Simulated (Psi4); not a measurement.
**AsF3 (arsenic trifluoride): CAM-B3LYP/cc-pVDZ**

What is the vertical singlet–triplet gap of AsF3 (arsenic trifluoride) at CAM-B3LYP/cc-pVDZ? 

Program for the calculation: Psi4 1.11.

10 further runs of the same task are left out: 10 that didn't finish.

**Measured values to compare with.**

From NIST CCCBDB, for the gas: dipole moment 2.59 D.

The runs below are set against these values where they give the same quantity.

## (1) Starting point

The species is AsF3 (4 atoms), meant as a singlet with charge 0. SMILES: `F[As](F)F`. Geometry: relaxed at PBE0-D4/def2-TZVP.

Bond lengths: F1–As2 1.715 Å, As2–F3 1.715 Å, As2–F4 1.715 Å. Angles: F1–As2–F3 95.9°, F1–As2–F4 95.9°, F3–As2–F4 95.9°.

## (2) The energy at CAM-B3LYP/cc-pVDZ

Contents of asf3.py:

```python
import psi4

psi4.set_memory(2200000000)
psi4.set_num_threads(1)
psi4.set_output_file('run.log', False)

m = psi4.geometry("""
F     -0.84257219     0.74755676     2.57503530
As    -0.87295898    -0.86405837    -0.23740629
F      2.27517356    -1.63637054    -0.21304772
F     -0.55966129     1.75287216    -2.12458129
units au
symmetry c1
no_reorient
no_com
""")

psi4.set_options({
    'puream': True,
    'e_convergence': 1e-09,
    'd_convergence': 1e-08,
    'scf_type': 'pk',
    'dft_radial_points': 99,
    'dft_spherical_points': 590,
})

e_tot, wfn = psi4.energy('cam-b3lyp/cc-pVDZ', return_wfn=True)
psi4.oeprop(wfn, 'MULLIKEN_CHARGES', 'WIBERG_LOWDIN_INDICES', 'MAYER_INDICES', title='CAM-B3LYP')
print('E =', round(e_tot, 9))
```

Run with:

```bash
python asf3.py
```

run.log:

```text
[...]
  Running in c1 symmetry.
[...]
  Nuclear repulsion =  325.340010159981830
[...]
  Multiplicity = 1
[...]
  Nalpha       = 30
  Nbeta        = 30
[...]
    Number of basis functions: 69
[...]
   @RKS iter   1: -2535.23029774548695   -3.36963e+00   1.34991e-02 ADIIS/DIIS
[...]
   @RKS iter  11: -2535.50283750282733   -1.36424e-12   1.63489e-09 DIIS
[...]
    Orbital Energies [Eh]
    ---------------------
    Doubly Occupied:
       1A   -426.081947     2A    -54.055788     3A    -48.346743
       4A    -48.346743     5A    -48.344997     6A    -24.779708
       7A    -24.779691     8A    -24.779686     9A     -7.209276
      10A     -5.268864    11A     -5.268864    12A     -5.261611
      13A     -1.857214    14A     -1.857214    15A     -1.850553
      16A     -1.850553    17A     -1.846922    18A     -1.306164
      19A     -1.260874    20A     -1.260868    21A     -0.736026
      22A     -0.580618    23A     -0.580615    24A     -0.555090
      25A     -0.513338    26A     -0.513337    27A     -0.484994
      28A     -0.484990    29A     -0.477025    30A     -0.402370
[...]
  @RKS Final Energy: -2535.50283750282733
   => Energetics <=
    Nuclear Repulsion Energy =            325.3400101599818299
    One-Electron Energy =               -4178.7641369348621083
    Two-Electron Energy =                1406.4053407993387736
    DFT Exchange-Correlation Energy =     -88.4840515272859420
    Empirical Dispersion Energy =           0.0000000000000000
    VV10 Nonlocal Energy =                  0.0000000000000000
    Total Energy =                      -2535.5028375028273331
[...]
 Multipole Moments:
 ------------------------------------------------------------------------------------
     Multipole            Electronic (a.u.)      Nuclear  (a.u.)        Total (a.u.)
 ------------------------------------------------------------------------------------
 L = 1.  Multiply by 2.5417464519 to convert [e a0] to [Debye]
 Dipole X            :         20.2553466          -20.9511856           -0.6958390
 Dipole Y            :         20.0486214          -20.7374008           -0.6887794
 Dipole Z            :          5.5084837           -5.6977510           -0.1892673
 Magnitude           :                                                    0.9972116
[...]
  Mulliken Charges: (a.u.)
   Center  Symbol    Alpha    Beta     Spin     Total
       1     F     4.67206  4.67206  0.00000 -0.34411
       2    AS    15.98384 15.98384  0.00000  1.03232
       3     F     4.67205  4.67205  0.00000 -0.34410
       4     F     4.67205  4.67205  0.00000 -0.34411
   Total alpha = 30.00000, Total beta = 30.00000, Total charge =  0.00000
  Mayer Bond Indices:
[...]
```

The script printed:

```text
E = -2535.502837503
```

Run time: 75 s. Hardware: 1 thread of Intel Xeon at 2.50GHz (Skylake/Cascade Lake), shared host; peak memory 0.84 GiB.

## (3) The triplet

Contents of job.inp:

```
memory 2200 mb

molecule system {
  0 3
  F     -0.445870     0.395590     1.362650
  As    -0.461950    -0.457240    -0.125630
  F      1.203970    -0.865930    -0.112740
  F     -0.296160     0.927580    -1.124280
  symmetry c1
  no_reorient
  no_com
}

set {
  basis cc-pVDZ
  reference uks
  puream true
  e_convergence 1e-09
  d_convergence 1e-08
  scf_type pk
  dft_radial_points 99
  dft_spherical_points 590
  maxiter 100
}

E = energy("cam-b3lyp")
```

Run with:

```bash
psi4 -n 1 job.inp job.out
```

job.out:

```text
[...]
  Running in c1 symmetry.
[...]
  Nuclear repulsion =  325.340009706749868
[...]
  Multiplicity = 3
[...]
  Nalpha       = 31
  Nbeta        = 29
[...]
    Number of basis functions: 69
[...]
   @UKS iter   1: -2534.97378921881864   -3.11313e+00   1.34885e-02 DIIS/ADIIS
[...]
   @UKS iter  24: -2535.27062531697538    4.54747e-13   1.83576e-09 DIIS
[...]
   @S^2 Observed:                2.005125916E+00
[...]
    Orbital Energies [Eh]
    ---------------------
    Alpha Occupied:
       1A   -426.088260     2A    -54.061470     3A    -48.353180
       4A    -48.352757     5A    -48.350753     6A    -24.802355
       7A    -24.802340     8A    -24.798029     9A     -7.217633
      10A     -5.278866    11A     -5.278534    12A     -5.269352
      13A     -1.868347    14A     -1.866033    15A     -1.860985
      16A     -1.858411    17A     -1.855144    18A     -1.325199
      19A     -1.282168    20A     -1.282020    21A     -0.761443
      22A     -0.609195    23A     -0.603217    24A     -0.576894
      25A     -0.534684    26A     -0.533724    27A     -0.502044
      28A     -0.501173    29A     -0.494671    30A     -0.458277
      31A     -0.174902
[...]
  @UKS Final Energy: -2535.27062531697538
   => Energetics <=
    Nuclear Repulsion Energy =            325.3400097067498677
    One-Electron Energy =               -4178.0084099520699965
    Two-Electron Energy =                1405.8550534461310235
    DFT Exchange-Correlation Energy =     -88.4572785177859231
    Empirical Dispersion Energy =           0.0000000000000000
    VV10 Nonlocal Energy =                  0.0000000000000000
    Total Energy =                      -2535.2706253169753836
[...]
 Multipole Moments:
 ------------------------------------------------------------------------------------
     Multipole            Electronic (a.u.)      Nuclear  (a.u.)        Total (a.u.)
 ------------------------------------------------------------------------------------
 L = 1.  Multiply by 2.5417464519 to convert [e a0] to [Debye]
 Dipole X            :         20.2860036          -20.9511857           -0.6651821
 Dipole Y            :         20.1586945          -20.7374010           -0.5787065
 Dipole Z            :          5.6581789           -5.6977510           -0.0395722
 Magnitude           :                                                    0.8825726
[...]
```

Wall time 1.9 min (1 thread of Intel Xeon at 2.50GHz (Skylake/Cascade Lake), shared host); peak memory 0.84 GiB.

## (4) Outcome

At CAM-B3LYP/cc-pVDZ:

| quantity | value |
| --- | --- |
| singlet: total energy | -2535.50284 Eh |
| singlet: dipole moment | 2.53 D |
| singlet: HOMO energy | -10.95 eV |
| singlet: LUMO energy | 0.56 eV |
| singlet: HOMO–LUMO gap | 11.50 eV |
| triplet: total energy | -2535.27063 Eh |
| triplet: dipole moment | 2.24 D |
| triplet: HOMO energy (highest over α and β) | -4.76 eV |
| triplet: ⟨S²⟩ | 2.005 |
| vertical energy of the triplet above the singlet | 6.319 eV |

At this shape the triplet lies 6.32 eV (610 kJ/mol) above the singlet. At CAM-B3LYP/cc-pVDZ: The measured dipole moment is 2.59 D (NIST CCCBDB); the computed value is 0.06 D (2.1 %) too low.
